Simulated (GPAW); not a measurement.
A run of GPAW 26.7.0 is set up as follows.

Contents of run.py:

```python
from ase import Atoms
from ase.eos import EquationOfState
from ase.io import Trajectory
from ase.units import GPa
from gpaw import GPAW, PW

atoms = Atoms(['Pd', 'Al', 'Al'],
              cell=[[0.0, 2.9495355677, 2.9495355677],
                    [2.9495355677, 0.0, 2.9495355677],
                    [2.9495355677, 2.9495355677, 0.0]],
              scaled_positions=[[0.0, 0.0, 0.0],
                                [0.75, 0.75, 0.75],
                                [0.25, 0.25, 0.25]],
              pbc=True)

traj = Trajectory('eos.traj', 'w')
volumes, energies = [], []
for x in [0.94, 0.96, 0.98, 1.0, 1.02, 1.04, 1.06]:
    a = atoms.copy()
    a.set_cell(atoms.cell * x**(1 / 3), scale_atoms=True)
    calc = GPAW(mode=PW(600),
                xc='MGGA_X_R2SCAN+MGGA_C_R2SCAN',
                kpts={'size': (8, 8, 8), 'gamma': True},
                occupations={'name': 'fermi-dirac', 'width': 0.05},
                nbands=23,
                convergence={'density': 1e-05, 'energy': 1e-05},
                maxiter=150,
                txt=f'eos-{x:.2f}.txt')
    a.calc = calc
    energies.append(a.get_potential_energy(force_consistent=True))
    volumes.append(a.get_volume())
    p = -a.get_stress()[:3].mean() / GPa
    calc.write(f'eos-{x:.2f}.gpw')
    traj.write(a)
    print(f'{x:.2f} {volumes[-1]:10.4f} A^3 {energies[-1]:14.6f} eV {p:9.3f} GPa', flush=True)

v0, e0, B = EquationOfState(volumes, energies, eos='birchmurnaghan').fit()
print(f'V0 = {v0:.4f} A^3, E0 = {e0:.6f} eV, B0 = {B / GPa:.2f} GPa')
```

Potentials or basis: GPAW PAW data sets (gpaw-data 1.2.1), pw.

Run with:

```bash
$ OMP_NUM_THREADS=1 python run.py
```

(1) Estimate the equilibrium volume.

(2) Estimate the bulk modulus.

Answers

(1) 17.21 Å³/atom (rough: see the caveat).

(2) 120 GPa (rough).

Caveat: the PAW data sets were made with another functional, which shifts forces and pressure a little.

Run time: the r2SCAN equation of state behind this (3 atoms in its input) took 8.4 min on one thread of Arm Neoverse V2. The host was shared with other jobs, which can slow a run.
